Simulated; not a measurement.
# CuO: magnetic states, part 2 of 4

The task, for CuO: compare magnetic states.

DFT r2SCAN+U, scalar-relativistic, plane waves, PAW. Earlier steps stand in the parts before.

### 3 Single point: moments −−−−++++

File input.yaml:

```yaml
crystal:
  lattice:
    - [3.833939426, 0.0, 5.0580666287]
    - [0.0, 3.423, 0.0]
    - [-5.534060574, 0.0, 5.0580666287]
  atoms:
    - { symbol: Cu, position: [0.125, 0.25, 0.875], spin: -1.0 }
    - { symbol: Cu, position: [0.625, 0.25, 0.375], spin: -1.0 }
    - { symbol: Cu, position: [0.375, 0.75, 0.625], spin: -1.0 }
    - { symbol: Cu, position: [0.875, 0.75, 0.125], spin: -1.0 }
    - { symbol: Cu, position: [0.375, 0.75, 0.125], spin: 1.0 }
    - { symbol: Cu, position: [0.875, 0.75, 0.625], spin: 1.0 }
    - { symbol: Cu, position: [0.125, 0.25, 0.375], spin: 1.0 }
    - { symbol: Cu, position: [0.625, 0.25, 0.875], spin: 1.0 }
    - { symbol: O, position: [0.125, 0.4184, 0.125] }
    - { symbol: O, position: [0.625, 0.4184, 0.625] }
    - { symbol: O, position: [0.375, 0.9184, 0.875] }
    - { symbol: O, position: [0.875, 0.9184, 0.375] }
    - { symbol: O, position: [0.375, 0.5816, 0.375] }
    - { symbol: O, position: [0.875, 0.5816, 0.875] }
    - { symbol: O, position: [0.125, 0.0816, 0.625] }
    - { symbol: O, position: [0.625, 0.0816, 0.125] }
magnetization:
  spin_polarized: true
scf:
  occupations: { method: gaussian, width: 0.02 }
output:
  forces: true
  stress: true
  populations: true
hamiltonian:
  hubbard: { sites: [{ species: Cu, l: d, u_eff: 4.0 }] }
  xc: r2scan
kpoints:
  mp_grid: { grid: [3, 6, 3] }
```

Started as:

```
$ dft run input.yaml --threads 4 --pin off --max-ram 12288MiB --backend cpu --events-out ev --progress --plain --runs-dir out
```

Output, cut to the lines that bear on the results:

```text
Warning: RAYON_NUM_THREADS=4 ignored (pool sized by the plan → 4); use --threads N
Cu: projections on atomic orbitals take those of the free atom [Ne] 3s2 3p6 3d10 4s1, of charge +0.00 (hamiltonian.pseudopotentials.projection_atoms); the dataset's partial waves leave at most 2.0e-6 of an orbital's norm unspanned inside its sphere
[...]
     2     Cu     17.8577    -0.5884
     3     Cu     17.8577    -0.5884
     4     Cu     17.8577     0.5884
     5     Cu     17.8577     0.5884
     6     Cu     17.8577     0.5884
     7     Cu     17.8577     0.5884
     8      O      7.0197    -0.0000
     9      O      7.0197    -0.0000
    10      O      7.0197    -0.0000
    11      O      7.0197    -0.0000
    12      O      7.0197    -0.0000
    13      O      7.0197    -0.0000
    14      O      7.0197    -0.0000
    15      O      7.0197    -0.0000
  spilling = 0.004904 (of n_electrons = 200.000000)
```

Run time: 1.7 min. Hardware: 4 threads of Arm Neoverse V1, shared host; peak memory 2 GiB.

By site:

```
atom  moment in the atom's sphere (μB)  Löwdin electrons
 Cu1                             -0.65             17.86
 Cu2                             -0.65             17.86
 Cu3                             -0.65             17.86
 Cu4                             -0.65             17.86
 Cu5                              0.65             17.86
 Cu6                              0.65             17.86
 Cu7                              0.65             17.86
 Cu8                              0.65             17.86
  O9                              0.00              7.02
 O10                              0.00              7.02
 O11                              0.00              7.02
 O12                              0.00              7.02
 O13                              0.00              7.02
 O14                              0.00              7.02
 O15                              0.00              7.02
 O16                              0.00              7.02
```

The Löwdin counts miss 0.98 of the 200 electrons, which the atomic orbitals do not span, so they are no charges.

(Continued in part 3 of 4.)
